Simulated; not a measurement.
# CoGe+ (triplet): from Hartree-Fock to the top rungs, def2-TZVPP, part 2 of 2

Gaussian basis; def2-TZVPP, core rule «outside noble gas», up to 23 orbitals frozen. The steps go on from the part before.

## (4) CCSD(T) on UHF

File in.yaml:

```yaml
crystal:
  periodic: [false, false, false]
  atoms:
    - {symbol: Co, position_ang: [0.000000, 0.000000, 0.000000]}
    - {symbol: Ge, position_ang: [0.000000, 0.000000, 2.243000]}
basis:
  gaussian: {orbitals: def2-TZVPP}
total_charge: 1
magnetization: {spin_polarized: true, initial_magnetization: 2}
correlation: {method: ccsd_t, electrons: outside_noble_gas}
output: {forces: true}
```

Started as:

```console
$ dft run in.yaml --threads 2 --pin off --events-out ev --progress --plain --max-ram 24576MiB --backend cuda --devices 0, --max-vram 18GiB
```

The log of the run:

```text
Functional definition: HF
  name "HF"
  cite "Fock, Z. Phys. 61, 126 (1930) doi:10.1007/BF01340294"
  parent pbe
  exchange = exact_x
  correlation = 0
776 factors; integrals over basis functions are off by at most 1.2e-3 eV
mean field evaluation 1: about -93975.5040 eV, gradient 1.7e2 eV
mean field evaluation 2: about -93975.5991 eV, gradient 1.7e2 eV
mean field evaluation 4: about -93992.6149 eV, gradient 1.3e2 eV
mean field evaluation 8: about -94050.5011 eV, gradient 3.4e1 eV
mean field evaluation 16: about -94055.0022 eV, gradient 3.3e-1 eV
mean field evaluation 32: about -94055.1276 eV, gradient 1.3e0 eV
mean field evaluation 64: about -94055.5305 eV, gradient 2.6e0 eV
mean field evaluation 96: about -93893.9121 eV, gradient 1.7e2 eV
mean field evaluation 128: about -94055.2909 eV, gradient 5.4e-1 eV
mean field evaluation 160: about -94055.6336 eV, gradient 7.1e-2 eV
mean field evaluation 192: about -94036.6984 eV, gradient 1.1e2 eV
mean field evaluation 224: about -94052.4124 eV, gradient 7.5e0 eV
mean field evaluation 256: about -94052.0238 eV, gradient 1.9e0 eV
mean field evaluation 288: about -94045.2896 eV, gradient 4.1e1 eV
mean field evaluation 320: about -94053.6110 eV, gradient 3.8e0 eV
mean field evaluation 352: about -94054.3808 eV, gradient 6.3e-3 eV
mean field evaluation 384: about -94054.7735 eV, gradient 1.4e-1 eV
mean field evaluation 416: about -94053.1559 eV, gradient 8.0e-1 eV
mean field evaluation 448: about -94051.8920 eV, gradient 3.3e-1 eV
mean field evaluation 480: about -94053.4839 eV, gradient 5.0e-2 eV
mean field evaluation 512: about -94053.7214 eV, gradient 6.9e-2 eV
mean field evaluation 544: about -94053.4836 eV, gradient 2.1e-1 eV
mean field evaluation 576: about -94055.6114 eV, gradient 3.5e0 eV
mean field evaluation 608: about -94055.2465 eV, gradient 3.8e-1 eV
mean field evaluation 640: about -94052.7008 eV, gradient 3.4e0 eV
mean field evaluation 672: about -94050.2713 eV, gradient 1.2e1 eV
mean field evaluation 704: about -94055.2257 eV, gradient 1.5e0 eV
mean field evaluation 736: about -94053.4595 eV, gradient 3.2e0 eV
mean field evaluation 768: about -94054.3877 eV, gradient 2.5e-1 eV
mean field evaluation 800: about -94054.5159 eV, gradient 1.3e0 eV
mean field evaluation 832: about -94053.3049 eV, gradient 3.4e0 eV
mean field evaluation 864: about -94053.2943 eV, gradient 9.0e-1 eV
mean field evaluation 896: about -94053.5686 eV, gradient 2.8e0 eV
mean field evaluation 928: about -94053.4441 eV, gradient 1.8e0 eV
mean field evaluation 960: about -94053.4760 eV, gradient 6.5e-1 eV
mean field evaluation 992: about -94053.5447 eV, gradient 6.1e-1 eV
mean field evaluation 1024: about -94053.5818 eV, gradient 4.6e-1 eV
mean field evaluation 1056: about -94053.6076 eV, gradient 3.6e-1 eV
mean field evaluation 1088: about -94053.4017 eV, gradient 3.6e-1 eV
mean field evaluation 1120: about -94053.5512 eV, gradient 2.8e0 eV
mean field evaluation 1152: about -94053.4193 eV, gradient 1.1e0 eV
mean field evaluation 1184: about -94053.6088 eV, gradient 2.2e0 eV
mean field evaluation 1216: about -94054.3699 eV, gradient 4.6e-2 eV
mean field evaluation 1248: about -94053.5689 eV, gradient 5.4e-1 eV
mean field evaluation 1280: about -94052.8945 eV, gradient 1.2e-3 eV
mean field evaluation 1312: about -94053.2586 eV, gradient 4.3e-1 eV
mean field evaluation 1344: about -94053.2569 eV, gradient 4.1e-1 eV
mean field evaluation 1376: about -94052.4669 eV, gradient 1.0e0 eV
mean field evaluation 1408: about -94053.2421 eV, gradient 2.6e0 eV
mean field evaluation 1440: about -94052.1891 eV, gradient 4.3e0 eV
mean field evaluation 1472: about -94052.3065 eV, gradient 5.2e0 eV
mean field evaluation 1504: about -94052.9633 eV, gradient 1.2e0 eV
mean field evaluation 1536: about -94051.4783 eV, gradient 2.8e1 eV
mean field evaluation 1568: about -94053.0956 eV, gradient 4.8e-1 eV
mean field evaluation 1600: about -94053.1795 eV, gradient 6.7e-2 eV
mean field evaluation 1632: about -94051.0902 eV, gradient 3.3e1 eV
mean field evaluation 1664: about -94053.0654 eV, gradient 3.0e-1 eV
mean field evaluation 1696: about -94053.0674 eV, gradient 2.9e-1 eV
mean field evaluation 1728: about -94052.9808 eV, gradient 8.9e-1 eV
mean field evaluation 1760: about -94052.9983 eV, gradient 1.1e0 eV
mean field evaluation 1792: about -94049.5925 eV, gradient 2.2e1 eV
mean field evaluation 1824: about -94049.6860 eV, gradient 1.2e1 eV
mean field evaluation 1856: about -94052.0529 eV, gradient 6.9e0 eV
mean field evaluation 1888: about -94053.2027 eV, gradient 8.2e-6 eV
mean field evaluation 1920: about -94054.3410 eV, gradient 3.6e0 eV
mean field evaluation 1952: about -94053.6231 eV, gradient 2.4e-4 eV
mean field -94055.63795121 eV, -3456.4809415059 hartree, gradient 1.2e-8 eV, S^2 3.356329; 43 other end points of the search recorded, 0 dependent functions left out
determinant -94055.63795121 eV, -3456.4809415059 hartree, with singles and doubles -94064.57066071 eV, -3456.8092125250 hartree
determinant -94055.24858747 eV, -3456.4666326523 hartree, with singles and doubles -94063.79776297 eV, -3456.7808090572 hartree
determinant -94055.01751135 eV, -3456.4581407617 hartree, with singles and doubles -94063.72704879 eV, -3456.7782103590 hartree
determinant -94054.77633819 eV, -3456.4492778113 hartree, with singles and doubles -94064.84898689 eV, -3456.8194408237 hartree
determinant -94054.53513234 eV, -3456.4404136597 hartree, with singles and doubles -94063.23561206 eV, -3456.7601503920 hartree
determinant -94054.49200867 eV, -3456.4388288943 hartree, with singles and doubles -94064.91830923 eV, -3456.8219883726 hartree
determinant -94054.39361466 eV, -3456.4352129811 hartree, with singles and doubles -94063.48056207 eV, -3456.7691521390 hartree
determinant -94054.38084234 eV, -3456.4347436068 hartree, with singles and doubles -94065.02967719 eV, -3456.8260810694 hartree
determinant -94054.36996164 eV, -3456.4343437486 hartree, with singles and doubles -94064.08211376 eV, -3456.7912587558 hartree
determinant -94053.94782098 eV, -3456.4188303654 hartree, with singles and doubles -94062.13670039 eV, -3456.7197661330 hartree
determinant -94053.72863237 eV, -3456.4107753324 hartree, with singles and doubles -94063.07049318 eV, -3456.7540823853 hartree
determinant -94053.72259158 eV, -3456.4105533376 hartree, with singles and doubles -94063.90081482 eV, -3456.7845961426 hartree
determinant -94053.62308022 eV, -3456.4068963625 hartree, with singles and doubles -94064.57577833 eV, -3456.8094005941 hartree
determinant -94053.50807537 eV, -3456.4026700122 hartree, with singles and doubles -94063.19409482 eV, -3456.7586246616 hartree
determinant -94053.48428259 eV, -3456.4017956437 hartree, with singles and doubles -94063.78165439 eV, -3456.7802170775 hartree
determinant -94053.25886595 eV, -3456.3935117352 hartree, with singles and doubles -94062.46538727 eV, -3456.7318451532 hartree
determinant -94053.20274382 eV, -3456.3914492847 hartree, with singles and doubles -94063.25343029 eV, -3456.7608052001 hartree
determinant -94053.17998051 eV, -3456.3906127485 hartree, with singles and doubles -94062.83451816 eV, -3456.7454104633 hartree
determinant -94053.11756762 eV, -3456.3883191173 hartree, with singles and doubles -94062.93198798 eV, -3456.7489924129 hartree
determinant -94053.08192249 eV, -3456.3870091827 hartree, with singles and doubles -94062.17135625 eV, -3456.7210397127 hartree
determinant -94053.02085952 eV, -3456.3847651601 hartree, with singles and doubles -94062.20258371 eV, -3456.7221873006 hartree
determinant -94052.89447588 eV, -3456.3801206469 hartree, with singles and doubles -94061.42919484 eV, -3456.6937657838 hartree
determinant -94052.45601501 eV, -3456.3640075073 hartree, with singles and doubles -94061.53683137 eV, -3456.6977213532 hartree
determinant -94051.89370917 eV, -3456.3433431487 hartree, with singles and doubles -94060.62872822 eV, -3456.6643491779 hartree
determinant -94055.63795121 eV, -3456.4809415059 hartree, with singles and doubles -94064.83119824 eV, -3456.8187871026 hartree
determinant -94054.77633819 eV, -3456.4492778113 hartree, with singles and doubles -94064.89448162 eV, -3456.8211127241 hartree
determinant -94054.49200867 eV, -3456.4388288943 hartree, with singles and doubles -94064.95078512 eV, -3456.8231818396 hartree
determinant -94054.38084234 eV, -3456.4347436068 hartree, with singles and doubles -94064.99936755 eV, -3456.8249672110 hartree
determinant -94053.62308022 eV, -3456.4068963625 hartree, with singles and doubles -94064.85804647 eV, -3456.8197737569 hartree
23 core orbitals not correlated: weight in the atoms' cores, before any rotation towards them, 0.999 or more for the frozen orbitals, at most 0.000 for the correlated occupied ones
reference -94054.38084234 eV, -3456.4347436068 hartree; 7, 5 occupied and 82, 84 virtual orbitals, 776 factors
second order -10.75668534 eV of doubles, -0.00000000 eV of singles
cycle   1  -10.61853124 eV  change   -6.0e-6 eV  update   5.8e-6
cycle   2  -10.61853048 eV  change    7.6e-7 eV  update   5.2e-6
cycle   3  -10.61854399 eV  change   -1.4e-5 eV  update   4.8e-6
cycle   4  -10.61854860 eV  change   -4.6e-6 eV  update   3.0e-6
cycle   5  -10.61855501 eV  change   -6.4e-6 eV  update   2.1e-6
cycle   6  -10.61855661 eV  change   -1.6e-6 eV  update   1.4e-6
perturbative correction -0.71763322 eV, -0.0263725344 hartree
the calculation of the forces begins
Total energy: -94065.71703217 eV, -3456.8513408991 hartree
Atom 0 at     0.000000     0.000000     0.000000 Å, force     0.000000    -0.000002    -0.327227 eV/Å
Atom 1 at     0.000000     0.000000     2.243000 Å, force    -0.000000     0.000002     0.327226 eV/Å
Dipole moment:     0.000000    -0.000000    -0.451042 e Å
```

Run time: 38 s. Hardware: 1 × H100 (card shared with other runs) with 2 threads of AMD EPYC 7R13, shared host; peak host memory 1 GiB.

From the report: ⟨S²⟩ of the determinant 2.048 (pure triplet: 2.00); correlation -11.3362 eV; T1 0.078; largest double amplitude 0.07.

## (5) The ladder

No level here is safe as a reference; RCCSD(T) serves as a yardstick only. Rows without a time come out of other runs: HF, MP2 and CCSD of CCSD(T), CCSDT of CCSDT(Q). The times of RCCSD(T), UCCSD(T) include forces.

Differences are taken before rounding.

```
  method  energy from the lowest RHF (meV)  from RCCSD(T) (meV)  time
     RHF                               0.0             +11496.7      
    RMP2                          -10773.4               +723.3      
    UMP2                          -10996.5               +500.2      
   RCCSD                          -10760.1               +736.6      
   UCCSD                          -10858.4               +638.4      
RCCSD(T)                          -11496.7                    0  75 s
UCCSD(T)                          -11576.0                -79.3  38 s
```

Left out of the table: UHF (another determinant or state than the rows shown).

## (6) Results

The summary covers parts 1 to 2.

```
                     quantity        value
RCCSD(T) below the RHF energy  -11.4967 eV
           RMP2 from RCCSD(T)   +723.3 meV
           UMP2 from RCCSD(T)   +500.2 meV
          RCCSD from RCCSD(T)   +736.6 meV
       UCCSD(T) from RCCSD(T)    -79.3 meV
                T1 diagnostic        0.092
```

**Reading.** UCCSD(T) lands -79.3 meV from the yardstick (0.7 % of the correlation energy). Coupled cluster took another determinant than the lowest Hartree-Fock one. Warnings: spin contamination; coupled cluster took another determinant than the lowest; large T1 diagnostic.
